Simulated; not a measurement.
# In3GaN4: Mg on a Ga site, part 3 of 4

What does Mg on a Ga site do to the electrons of In3GaN4 (P3m1 host)? The defect is relaxed in a supercell and its densities are compared with the perfect crystal's.

DFT PBE, scalar-relativistic, plane waves, PAW. Earlier steps stand in the parts before.

## (4) The neutral defect

File input.yaml:

```yaml
crystal:
  lattice:
    - [6.98576, 0.0, 0.0]
    - [-3.49288, 6.049846, 0.0]
    - [0.0, 0.0, 11.354861]
  atoms:
    - { symbol: In, position: [-0.0005874883, -0.0005234732, 0.7486236485] }
    - { symbol: In, position: [-0.0018454344, 0.4988356235, 0.749360813] }
    - { symbol: In, position: [0.5000777831, 0.0008024837, 0.7493713866] }
    - { symbol: In, position: [0.5000689692, 0.4988060579, 0.7493651512] }
    - { symbol: In, position: [0.1653332332, 0.331314207, 0.0082201327] }
    - { symbol: In, position: [0.1653972346, 0.8335459909, 0.0082024445] }
    - { symbol: In, position: [0.6661469268, 0.3328717002, 0.0129249836] }
    - { symbol: In, position: [0.6674613384, 0.8335323931, 0.0081934418] }
    - { symbol: In, position: [0.1673068731, 0.3352347564, 0.4882174339] }
    - { symbol: In, position: [0.1673319551, 0.8315678559, 0.4882457051] }
    - { symbol: In, position: [0.6660898379, 0.3328014577, 0.487336533] }
    - { symbol: In, position: [0.6636118571, 0.8315557063, 0.488271375] }
    - { symbol: Mg, position: [-0.0005870843, -0.0005677136, 0.2487696916], spin: 0.2 }
    - { symbol: Ga, position: [0.0087913514, 0.5041721078, 0.2486349521] }
    - { symbol: Ga, position: [0.4948470114, -0.0096975958, 0.2486650131] }
    - { symbol: Ga, position: [0.494828314, 0.5041665181, 0.2486458685] }
    - { symbol: "N", position: [-0.0006329432, -0.0005667423, 0.0670476413], spin: 0.2 }
    - { symbol: "N", position: [0.0012933033, 0.5004144903, 0.0748937132] }
    - { symbol: "N", position: [0.4985317583, -0.0022636746, 0.0748817495] }
    - { symbol: "N", position: [0.4985137088, 0.5003777756, 0.0748802699] }
    - { symbol: "N", position: [-0.0005876267, -0.0005588391, 0.5562993889] }
    - { symbol: "N", position: [-0.0020160179, 0.4987332112, 0.5586354964] }
    - { symbol: "N", position: [0.5001293807, 0.0009009628, 0.5586570383] }
    - { symbol: "N", position: [0.500100844, 0.4987083833, 0.558653806] }
    - { symbol: "N", position: [0.1729172666, 0.3464459728, 0.2977498412], spin: 0.2 }
    - { symbol: "N", position: [0.1729371612, 0.8260439487, 0.2977757248], spin: 0.2 }
    - { symbol: "N", position: [0.6660764434, 0.332819078, 0.2946718661] }
    - { symbol: "N", position: [0.6524509384, 0.8260197712, 0.2978032969], spin: 0.2 }
    - { symbol: "N", position: [0.1664420255, 0.3335024332, 0.8154496145] }
    - { symbol: "N", position: [0.1664417238, 0.8324550352, 0.8154303318] }
    - { symbol: "N", position: [0.6661317561, 0.3328400158, 0.8196113329] }
    - { symbol: "N", position: [0.6653493009, 0.8324383591, 0.8154176442] }
magnetization:
  spin_polarized: true
basis:
  ecutwfc: 420
  fft_grid_basis: typed
kpoints:
  mp_grid: { grid: [3, 3, 1] }
hamiltonian:
  xc: pbe
  pseudopotentials: { kind: paw }
scf:
  occupations: { method: gaussian, width: 0.05 }
output:
  forces: true
  stress: false
  eigenvalues: true
  bader: true
  write_density: true
  volumetric_format: npy
  populations: true
```

Run with:

```
$ dft run input.yaml --threads 4 --pin off --max-ram 10240MiB --backend cpu --events-out ev --progress --plain --runs-dir out
```

Standard output:

```text
Warning: RAYON_NUM_THREADS=4 ignored (pool sized by the plan → 4); use --threads N
Engine: dft, x86_64-unknown-linux-gnu
Pseudopotentials: kind: paw
Pseudopotential: In, paw, valence charge 13, recommended cutoff 420 eV (normal), In.paw
Pseudopotential: Mg, paw, valence charge 10, recommended cutoff 420 eV (normal), Mg.paw
Pseudopotential: Ga, paw, valence charge 13, recommended cutoff 420 eV (normal), Ga.paw
Pseudopotential: N, paw, valence charge 5, recommended cutoff 420 eV (normal), N.paw
Functional definition: PBE
  parameter kappa = 0.804
  parameter beta = 0.06672455060314922
  exchange = pbe_x(kappa = kappa, mu = beta*pi^2/3)
  correlation = pbe_c(beta = beta)
Crystal: 32 atoms, lattice volume = 479.888 Å³
Basis set: ecut = 420 eV, 9415 PW (Γ), exchange–correlation on 96×96×160 points (8 copies of the dense FFT grid, shifted against one another)
Bands: 175, of which v1, the nominal top of the filled ones, is band 143 counted from 1 (142 counted from 0)
Symmetry: 1 space group operations
Space group: P1 (ITA 1), of the structure as read, at distance tolerance 7.8e-5 Å
Magnetic group: BNS 1.1 (UNI 1), of the structure as read, at distance tolerance 7.8e-5 Å
k-points: 5 of 9 (time reversal used)
Non-local potential: In, projectors of the file, l = 0: 2, l = 1: 2, l = 2: 2, l = 3: 2
Non-local potential: Mg, projectors of the file, l = 0: 3, l = 1: 2, l = 2: 1
Non-local potential: Ga, projectors of the file, l = 0: 2, l = 1: 2, l = 2: 3, l = 3: 1
Non-local potential: N, projectors of the file, l = 0: 2, l = 1: 2, l = 2: 1
PAW form: soft (Blöchl's): semilocal exchange-correlation on the pseudo side does not see the compensation charge
PAW one-centre angular grid: In, 590 points (default); XC on 64 Gauss nodes
PAW one-centre angular grid: Mg, 110 points (default); XC on 64 Gauss nodes
PAW one-centre angular grid: Ga, 590 points (default); XC on 64 Gauss nodes
PAW one-centre angular grid: N, 110 points (default); XC on 64 Gauss nodes
Initial density: superposition of atomic densities (chi_scale 0.1, normalization cell, long waves kept (reshape's long-wave potential 0.20 eV rms))
Starting moments: Σ|m| = 1 μB on 5 of 32 sites
Initial wavefunctions: pseudopotential atomic-orbital guess
Functional: x = pbe(κ = 0.804, μ = 0.2195149727645171), c = pbe(β = 0.06672455060314922)
SCF iter   1: F=—  HF=-86598.107023 eV  |F-HF|=—  |Δ(HF+E_count)|=         —  Δρ=3.95e-2 (↑3.73e-2 ↓3.95e-2)  dr2=3.49e1  dr2_m=1.29e-1  M=0.361 μB ∫|m|=0.500 μB  β_m=0.30  ethr=3.10e-3  ⟨swp⟩=6.0  Hψ=6393  notcnv=0  defer=6
preconditioner: auto → Kerker (q_TF=auto, 2.501 Å⁻¹)  [metal: Δε(μ)=0.056 eV  Ē_g=14.962 eV  σ=0.050 eV  W_gap=0.45  n_scr=134 (ndim 8)  ℏωp=28.2 eV  f_vac=0.000  D(μ)=12.20/eV (n_scr^D=84)]
spin=Collinear: Kerker preconditioning applied to the charge; magnetization (m = ρ↑ − ρ↓) channel mixes plain (no charge-response kernel on spin).
SCF iter   2: F=—  HF=-86592.518223 eV  |F-HF|=—  |Δ(HF+E_count)|=    5.59e0  Δρ=2.43e-2 (↑2.30e-2 ↓2.43e-2)  dr2=1.25e1  dr2_m=6.62e-2  M=0.320 μB ∫|m|=0.446 μB  β_m=0.30  ethr=3.10e-3  ⟨swp⟩=2.0  Hψ=2395  notcnv=0  defer=264
SCF iter   3: F=—  HF=-86589.964481 eV  |F-HF|=—  |Δ(HF+E_count)|=    2.55e0  Δρ=1.24e-2 (↑1.24e-2 ↓1.23e-2)  dr2=1.98e0  dr2_m=3.45e-2  M=0.304 μB ∫|m|=0.416 μB  β_m=0.30  ethr=3.10e-3  ⟨swp⟩=2.0  Hψ=2128  notcnv=0  defer=264
SCF iter   4: F=—  HF=-86589.648719 eV  |F-HF|=—  |Δ(HF+E_count)|=   3.16e-1  Δρ=4.10e-3 (↑4.10e-3 ↓3.95e-3)  dr2=2.73e-1  dr2_m=1.82e-2  M=0.284 μB ∫|m|=0.386 μB  β_m=0.30  ethr=6.94e-4  ⟨swp⟩=2.1  Hψ=2084  notcnv=0  defer=264
SCF iter   5: F=—  HF=-86589.679273 eV  |F-HF|=—  |Δ(HF+E_count)|=   3.06e-2  Δρ=3.09e-3 (↑3.03e-3 ↓3.09e-3)  dr2=1.12e-1  dr2_m=9.91e-3  M=0.265 μB ∫|m|=0.358 μB  β_m=0.30  ethr=9.59e-5  ⟨swp⟩=2.0  Hψ=1598  notcnv=0  defer=264
SCF iter   6: F=—  HF=-86589.722010 eV  |F-HF|=—  |Δ(HF+E_count)|=   4.27e-2  Δρ=1.44e-3 (↑1.31e-3 ↓1.44e-3)  dr2=1.72e-2  dr2_m=5.57e-3  M=0.249 μB ∫|m|=0.334 μB  β_m=0.30  ethr=3.92e-5  ⟨swp⟩=2.0  Hψ=2020  notcnv=0  defer=264
SCF iter   7: F=—  HF=-86589.727367 eV  |F-HF|=—  |Δ(HF+E_count)|=   5.36e-3  Δρ=1.03e-3 (↑9.57e-4 ↓1.03e-3)  dr2=6.74e-3  dr2_m=3.27e-3  M=0.233 μB ∫|m|=0.312 μB  β_m=0.30  ethr=6.02e-6  ⟨swp⟩=2.0  Hψ=2403  notcnv=0  defer=264
Mixer restart at iter 7: flushing history
spin-set hold released at iteration 7 (site moments contracting): the magnetisation degrees of freedom join the quasi-Newton model from the next iteration; the mixer history was flushed
SCF iter   8: F=—  HF=-86589.729208 eV  |F-HF|=—  |Δ(HF+E_count)|=   1.84e-3  Δρ=8.05e-4 (↑7.49e-4 ↓8.05e-4)  dr2=4.89e-3  dr2_m=2.03e-3  M=0.218 μB ∫|m|=0.291 μB  β_m=0.65  ethr=2.36e-6  ⟨swp⟩=1.0  Hψ=1486  notcnv=0  defer=264
SCF iter   9: F=—  HF=-86589.732632 eV  |F-HF|=—  |Δ(HF+E_count)|=   3.42e-3  Δρ=2.40e-4 (↑2.40e-4 ↓2.22e-4)  dr2=1.14e-3  dr2_m=1.86e-4  M=0.148 μB ∫|m|=0.197 μB  β_m=0.82  ethr=1.72e-6  ⟨swp⟩=2.0  Hψ=2835  notcnv=0  defer=264
[... 1 line left out ...]
SCF iter  11: F=—  HF=-86589.733026 eV  |F-HF|=—  |Δ(HF+E_count)|=   1.64e-5  Δρ=8.91e-5 (↑8.83e-5 ↓8.91e-5)  dr2=1.31e-4  dr2_m=2.34e-5  M=0.063 μB ∫|m|=0.083 μB  β_m=0.86  ethr=1.54e-7  ⟨swp⟩=2.0  Hψ=2761  notcnv=0  defer=264
SCF iter  12: F=—  HF=-86589.733047 eV  |F-HF|=—  |Δ(HF+E_count)|=   2.02e-5  Δρ=5.45e-5 (↑5.45e-5 ↓4.82e-5)  dr2=1.99e-5  dr2_m=8.90e-6  M=0.038 μB ∫|m|=0.050 μB  β_m=0.93  ethr=4.61e-8  ⟨swp⟩=2.0  Hψ=2754  notcnv=0  defer=264
SCF iter  13: F=—  HF=-86589.733610 eV  |F-HF|=—  |Δ(HF+E_count)|=   5.63e-4  Δρ=4.00e-5 (↑3.74e-5 ↓4.00e-5)  dr2=2.41e-5  dr2_m=3.50e-6  M=0.026 μB ∫|m|=0.034 μB  β_m=0.95  ethr=7.00e-9  ⟨swp⟩=2.0  Hψ=3176  notcnv=0  defer=264
SCF iter  14: F=—  HF=-86589.733617 eV  |F-HF|=—  |Δ(HF+E_count)|=   7.08e-6  Δρ=1.62e-5 (↑1.62e-5 ↓1.47e-5)  dr2=3.54e-6  dr2_m=7.65e-7  M=0.012 μB ∫|m|=0.016 μB  β_m=0.98  ethr=7.00e-9  ⟨swp⟩=2.0  Hψ=2860  notcnv=0  defer=264
SCF iter  15: F=—  HF=-86589.733619 eV  |F-HF|=—  |Δ(HF+E_count)|=   1.78e-6  Δρ=1.29e-5 (↑8.33e-6 ↓1.29e-5)  dr2=1.80e-6  dr2_m=2.20e-7  M=0.006 μB ∫|m|=0.008 μB  β_m=0.85  ethr=1.24e-9  ⟨swp⟩=2.0  Hψ=2900  notcnv=0  defer=264
SCF iter  16: F=—  HF=-86589.733619 eV  |F-HF|=—  |Δ(HF+E_count)|=   1.20e-7  Δρ=5.14e-6 (↑5.14e-6 ↓5.04e-6)  dr2=7.93e-7  dr2_m=6.05e-8  M=0.003 μB ∫|m|=0.004 μB  β_m=0.86  ethr=6.32e-10  ⟨swp⟩=2.0  Hψ=2838  notcnv=0  defer=264
SCF iter  17: F=—  HF=-86589.733619 eV  |F-HF|=—  |Δ(HF+E_count)|=   6.65e-8  Δρ=2.73e-6 (↑2.73e-6 ↓2.57e-6)  dr2=2.25e-7  dr2_m=1.39e-8  M=0.002 μB ∫|m|=0.002 μB  β_m=0.84  ethr=2.78e-10  ⟨swp⟩=2.0  Hψ=2747  notcnv=0  defer=264
SCF iter  18: F=—  HF=-86589.733619 eV  |F-HF|=—  |Δ(HF+E_count)|=   2.27e-8  Δρ=1.88e-6 (↑1.44e-6 ↓1.88e-6)  dr2=1.47e-7  dr2_m=3.17e-9  M=0.001 μB ∫|m|=0.001 μB  β_m=0.77  ethr=3.51e-11  ⟨swp⟩=11.6  Hψ=8271  notcnv=0
SCF iter  19: F=—  HF=-86589.733619 eV  |F-HF|=—  |Δ(HF+E_count)|=   1.59e-9  Δρ=7.82e-7 (↑7.82e-7 ↓7.31e-7)  dr2=2.58e-8  dr2_m=8.74e-10  M=0.000 μB ∫|m|=0.000 μB  β_m=0.79  ethr=3.51e-11  ⟨swp⟩=3.0  Hψ=4522  notcnv=0
SCF iter  20: F=-86589.733619 eV  HF=-86589.733619 eV  |F-HF|=6.08e-9  |Δ(HF+E_count)|=  8.29e-10  Δρ=4.23e-7 (↑4.23e-7 ↓3.67e-7)  dr2=7.12e-9  dr2_m=2.21e-10  M=0.000 μB ∫|m|=0.000 μB  ethr=9.07e-12  ⟨swp⟩=3.0  Hψ=4270  notcnv=0
SCF 1 converged in 20 iterations: F = -86589.733619 eV  dr2 = 7.12e-9
WARN: the starting moments were not kept: the SCF closed with an absolute magnetisation of 1.5e-4 μB, where they sum to 1 μB in size (5 sites). That is at most 0.1 of that sum. Measured as dr2_m measures the in/out step, that magnetisation stands 1.0e-9 eV from none, at or under the dr2_threshold of 1.0e-7 eV: it is no larger than a step whose dr2_m would equal this threshold. The system may hold no moment; this SCF shows only that its start led to no more than that. To try another start: raise the starting moments (crystal.atoms[].spin, magnetization.per_species, magnetization.initial_magnetization, or on a non-collinear deck that types none of these the spinor_matrix: blocks that start its atoms; where the total moment is fixed, keep their sum and leave initial_magnetization as it is; typed ones take the place of any that the run laid by itself, positive ones on a crystal's lanthanoids without a Hubbard term where scf.initial_density.shell_occupations: [] is typed) or, if the notice of its spin-set hold's release reads "site moments contracting" or "site moments show no strong build", lengthen the hold (scf.mixing.spin_hold: { on: { confirm: 4 } }). Each may lead to a state that holds a moment. A second SCF, from the converged charge density, with the starting moments and any scf.initial_density.shell_occupations laid on it anew, would have followed, and was not run: the deck does not ask for one (magnetization.retry_lost_moments is false, the default). To let it run, set magnetization.retry_lost_moments: true and run the deck again, where that key's refused combinations let it; where memory then withholds it, that run's warning says so.
SCF converged after 20 iterations
Magnetization: 0.0001 μB (142.5001 up, 142.4999 down)
Absolute magnetization: 0.0002 μB (∫|ρ↑−ρ↓|, with the PAW one-centre terms)
Spin contamination: 0.0000 ħ² per cell (⟨S²⟩ above its minimum at these occupations)
Per-site moments (μB) at R_I (Å): [(1.3097468655490967e-7, 0.890410733506334), (1.1738980992727247e-7, 0.8882306768312106), (1.1752639832347487e-7, 0.8882316285160641), (1.1780949623713445e-7, 0.8882338698553538), (3.267177782372372e-7, 0.8728611806349246), (3.2623340675254573e-7, 0.8729737394433057), (1.5432105670266392e-7, 0.8852670869308207), (3.264148307667125e-7, 0.8729592763683874), (1.8730828791594628e-7, 0.8925659890292608), (1.8736100679794363e-7, 0.892570775314893), (6.240265269189865e-8, 0.8930536114569989), (1.8750125037255184e-7, 0.8925643448009145), (1.8178946570168506e-7, 0.8511643169692611), (5.911377229732831e-8, 0.8139982409160511), (5.8876941523481234e-8, 0.8141913703555178), (5.909487418952241e-8, 0.8141109526165362), (8.127360514934241e-6, 0.8511643169692611), (5.828593373408095e-6, 0.8139982409160511), (5.837727369425776e-6, 0.8141913703555178), (5.840377474269921e-6, 0.8141109526165362), (1.045957092879745e-5, 0.8965435821704925), (7.532073823855404e-6, 0.8930536114569989), (7.537416152270724e-6, 0.8931060808853732), (7.54506422533155e-6, 0.893089800319094), (6.710588450517106e-6, 0.8355476868178701), (6.70417731319431e-6, 0.8356289043117501), (3.960196100426632e-6, 0.8815159514735144), (6.733867872760568e-6, 0.8356088536325195), (7.2089348016816295e-6, 0.8882650038841352), (7.2042907484171e-6, 0.8882306768312106), (5.266556877186646e-6, 0.8915272847938165), (7.207561114651718e-6, 0.8882316285160641)]
Free energy (F): -86589.733619 eV
Harris-Foulkes:  -86589.733619 eV  (|F-HF|=6.08e-9)
Internal energy: -86589.717148 eV  (E = F + TS)
E sigma→0 (E₀):  -86589.725384 eV
Entropy (-TS):   -0.016471 eV (-0.515 meV/atom)
Fermi energy:    8.773975 eV
--- Per-component energies (eV) ---
  E_band       = -494.305397
  E_kinetic    = 5411.694978
  E_local      = -23446.277948  (includes V_loc(G=0)·N_el)
  E_nonlocal   = 6543.369825
  E_hartree    = 9440.770465
  E_xc         = -3762.038734
  E_vxc        = -2603.178133  (∫ρ·V_xc dr)
  E_paw        = -58200.548780  (= ΣΔE_a)
  E_vpaw       = -5281.456520  (= ΣTr[D̂ρ^β])
  E_aug_tail   = 0.001493  (compensation charges beyond the density's cutoff)
  E_ewald      = -22576.688447
  E_smearing   = -0.016471  (= −TS)
  E_closure    = 0.000000  (closes the sum)
  Σ components = -86589.733619   (vs F -86589.733619, Δ=0.00e0)
--- Forces (eV/Å), atoms counted from 1 ---
  atom   1  In     0.00006942    -0.00061040     0.00031453
  atom   2  In    -0.00405861    -0.00290783     0.00209464
  atom   3  In    -0.00011933     0.00474919     0.00265837
  atom   4  In     0.00359101    -0.00262323     0.00347700
  atom   5  In     0.00177470     0.00712769     0.00193997
  atom   6  In     0.00243708    -0.00181741     0.00219994
  atom   7  In    -0.00045048     0.00013779    -0.01042218
  atom   8  In    -0.00226404    -0.00319132     0.00222705
  atom   9  In    -0.00045795    -0.00193714     0.00231888
  atom  10  In    -0.00216590     0.00033927     0.00106362
  atom  11  In    -0.00030778    -0.00019341     0.00130517
  atom  12  In     0.00138541     0.00038105     0.00071166
  atom  13  Mg    -0.00094619     0.00167081    -0.00340437
  atom  14  Ga     0.00656734     0.00434375    -0.00424686
  atom  15  Ga    -0.00080016    -0.01202184    -0.00862496
  atom  16  Ga    -0.00964949     0.00337203    -0.00695259
  atom  17  N      0.00055033    -0.00166566     0.01647333
  atom  18  N     -0.01254393    -0.00669735    -0.00157254
  atom  19  N      0.00104372     0.01180481     0.00205682
  atom  20  N      0.01039004    -0.00512551     0.00039590
  atom  21  N     -0.00008749     0.00114550    -0.00046335
  atom  22  N     -0.00077451    -0.00058215    -0.00199420
  atom  23  N      0.00048267     0.00250701    -0.00296044
  atom  24  N      0.00189527     0.00001313    -0.00361364
  atom  25  N      0.00067785    -0.00936904     0.00464320
  atom  26  N     -0.00708301     0.00338985     0.00360439
  atom  27  N      0.00191882     0.00193020     0.00432347
  atom  28  N      0.00860727     0.00467605     0.00211582
  atom  29  N     -0.00002332     0.00451203    -0.00318592
  atom  30  N      0.00362683    -0.00143418    -0.00216619
  atom  31  N     -0.00036682    -0.00053909    -0.00274845
  atom  32  N     -0.00291880    -0.00138468    -0.00158306
  max |Σ_I F_I| component: 1.50e-5 eV/Å
--- Band table (eV; the first three rows and the last of 10) ---
  k-point 0 ↑: bands = ["-64.4784", "-31.2477", "-31.2298", "-31.2296", "-5.9717", "-5.9711", "-5.9402", "-5.9402", "-5.9282", "-5.9155", "-5.8922", "-5.8921", "-5.8620", "-5.8222", "-5.7042", "-5.6287", "-5.4374", "-5.3593", "-5.3588", "-5.3586", "-4.5430", "-4.5429", "-4.5362", "-4.5260", "-4.5260", "-4.5072", "-4.5021", "-4.5021", "-4.4856", "-4.4856", "-4.4854", "-4.4481", "-4.4480", "-4.4352", "-4.4351", "-4.4345", "-4.4210", "-4.4207", "-4.4206", "-4.3829", "-4.3829", "-4.3807", "-4.3587", "-4.3587", "-4.3453", "-4.3453", "-4.3420", "-4.2526", "-4.2526", "-4.2475", "-4.2411", "-4.2411", "-4.2263", "-4.2262", "-4.2181", "-4.2168", "-4.1896", "-4.1848", "-4.1848", "-4.1763", "-4.1762", "-4.1622", "-4.1622", "-4.1415", "-4.1134", "-4.1050", "-4.1049", "-4.0891", "-4.0890", "-4.0859", "-4.0858", "-4.0783", "-4.0464", "-4.0463", "-4.0442", "-4.0441", "-4.0204", "-3.9793", "-3.9792", "-3.9659", "-3.8696", "-3.7387", "-2.7830", "-2.7829", "-2.7245", "-2.5304", "-2.4043", "-2.3978", "-2.3977", "-2.3237", "-2.3236", "-2.2339", "-2.0728", "-2.0726", "-2.0319", "3.0289", "3.1997", "3.2004", "3.4727", "3.5158", "3.5161", "3.5392", "3.5405", "3.5406", "4.0802", "4.4069", "4.4071", "5.0380", "5.2891", "5.4372", "5.4373", "5.5526", "6.0558", "6.5422", "6.7191", "6.7193", "7.0786", "7.0787", "7.1141", "7.1510", "7.1512", "7.2069", "7.3434", "7.3438", "7.3892", "7.3947", "7.3948", "7.5197", "7.5704", "7.5705", "7.6690", "8.0399", "8.0404", "8.0816", "8.2112", "8.2114", "8.4912", "8.4916", "8.5443", "8.5444", "8.8269", "8.9259", "8.9261", "9.0163", "11.4335", "11.5820", "11.9269", "12.3822", "12.3827", "12.3934", "12.4550", "12.4550", "12.5496", "12.9926", "12.9933", "13.4381", "13.5277", "13.5280", "14.0690", "14.0991", "14.1529", "14.1531", "15.3096", "15.3102", "15.3452", "15.4224", "15.4226", "15.4401", "15.7533", "15.9398", "16.2961", "16.2968", "16.9080", "17.0249", "17.0252"]
[... 3 lines left out ...]
--- Löwdin populations: 32 sites ---
  site symbol       q [e]    m [muB]
     0     In     12.1073    -0.0000
     1     In     12.1160    -0.0000
     2     In     12.1160    -0.0000
     3     In     12.1160    -0.0000
     4     In     12.1073    -0.0000
     5     In     12.1073    -0.0000
     6     In     12.0799    -0.0000
     7     In     12.1073    -0.0000
     8     In     12.1458    -0.0000
     9     In     12.1458    -0.0000
    10     In     12.1265    -0.0000
    11     In     12.1458    -0.0000
    12     Mg      8.4287    -0.0000
    13     Ga     12.3143    -0.0000
    14     Ga     12.3143    -0.0000
    15     Ga     12.3143    -0.0000
    16      N      5.9990     0.0000
    17      N      5.8072     0.0000
    18      N      5.8072     0.0000
    19      N      5.8072     0.0000
    20      N      5.8332     0.0000
    21      N      5.8351     0.0000
    22      N      5.8351     0.0000
    23      N      5.8351     0.0000
    24      N      5.8999     0.0000
    25      N      5.9000     0.0000
    26      N      5.7184     0.0000
    27      N      5.8999     0.0000
    28      N      5.8358     0.0000
    29      N      5.8358     0.0000
    30      N      5.8337     0.0000
    31      N      5.8358     0.0000
  spilling = 0.002417 (of n_electrons = 285.000000)
--- Bader charges: 32 sites ---
  site symbol  charge [e]  shift [e]    m [muB]
     0     In      1.4514     0.0012     0.0000
     1     In      1.4499     0.0014     0.0000
     2     In      1.4499     0.0014     0.0000
     3     In      1.4500     0.0014     0.0000
     4     In      1.4690     0.0016     0.0000
     5     In      1.4689     0.0016     0.0000
     6     In      1.4804     0.0015     0.0000
     7     In      1.4689     0.0016     0.0000
     8     In      1.4244     0.0012     0.0000
     9     In      1.4244     0.0012     0.0000
    10     In      1.4245     0.0011     0.0000
    11     In      1.4244     0.0012     0.0000
    12     Mg      1.6647     0.0033     0.0000
    13     Ga      1.4936     0.0080     0.0000
    14     Ga      1.4937     0.0080     0.0000
    15     Ga      1.4937     0.0080     0.0000
    16      N     -1.5532     0.0033     0.0000
    17      N     -1.4500     0.0039     0.0000
    18      N     -1.4499     0.0039     0.0000
    19      N     -1.4499     0.0039     0.0000
    20      N     -1.4296     0.0009     0.0000
    21      N     -1.4323     0.0012     0.0000
    22      N     -1.4323     0.0012     0.0000
    23      N     -1.4323     0.0012     0.0000
    24      N     -1.5780     0.0053     0.0000
    25      N     -1.5780     0.0053     0.0000
    26      N     -1.4419     0.0035     0.0000
    27      N     -1.5780     0.0053     0.0000
    28      N     -1.4313     0.0013     0.0000
    29      N     -1.4313     0.0013     0.0000
    30      N     -1.4329     0.0011     0.0000
    31      N     -1.4313     0.0013     0.0000
  estimated error of the sums over rays = 4.4e-4 e
```

Run time: 3.1 min. Hardware: 4 threads of Intel Xeon Platinum 8259CL at 2.50GHz (Skylake/Cascade Lake), shared host; peak memory 2.2 GiB.

Density of the defect cell less that of the perfect one in a lattice plane of the grid's cell (edges 6.99 and 11.35 Å, at 0.001 of the third edge), which holds In and Mg and Ga and N.

Values in e/Å³, 12 rows by 8 columns:
```
  0.01   0.00   0.00   0.00   0.00   0.00   0.00   0.00
 -0.04  -0.01  -0.01   0.00  -0.01   0.00  -0.01  -0.01
 -0.01  -0.01   0.00   0.01   0.00  -0.01   0.00   0.01
  0.02   0.00   0.00   0.00   0.01   0.00   0.00   0.00
 -0.08  -0.02  -0.01   0.00   0.01   0.00  -0.01  -0.01
  0.10   0.00  -0.03  -0.01  -0.03  -0.01  -0.03   0.01
  0.00   0.00   0.00   0.00   0.00   0.00   0.00   0.00
 -0.19  -0.10  -0.01   0.01   0.04   0.01  -0.01  -0.10
-16.76  -0.36  -0.06   0.00  -1.22  -0.02  -0.06  -0.34
 -0.44  -0.12   0.01  -0.01  -0.06  -0.01   0.01  -0.12
  0.07  -0.03   0.00   0.00   0.00  -0.01   0.00  -0.02
  0.25   0.05   0.00   0.00   0.00   0.00   0.00   0.05
```
Columns run along the first of these edges and rows up along the second, over one cell in 8 and 12 even steps from the bottom left corner. Atoms in the plane (fractional): In at (1.00, 0.75), In at (0.50, 0.75), Mg at (1.00, 0.25), Ga at (0.49, 0.25), N at (1.00, 0.07), N at (0.50, 0.07), N at (1.00, 0.56), N at (0.50, 0.56).

(Continued in part 4 of 4.)
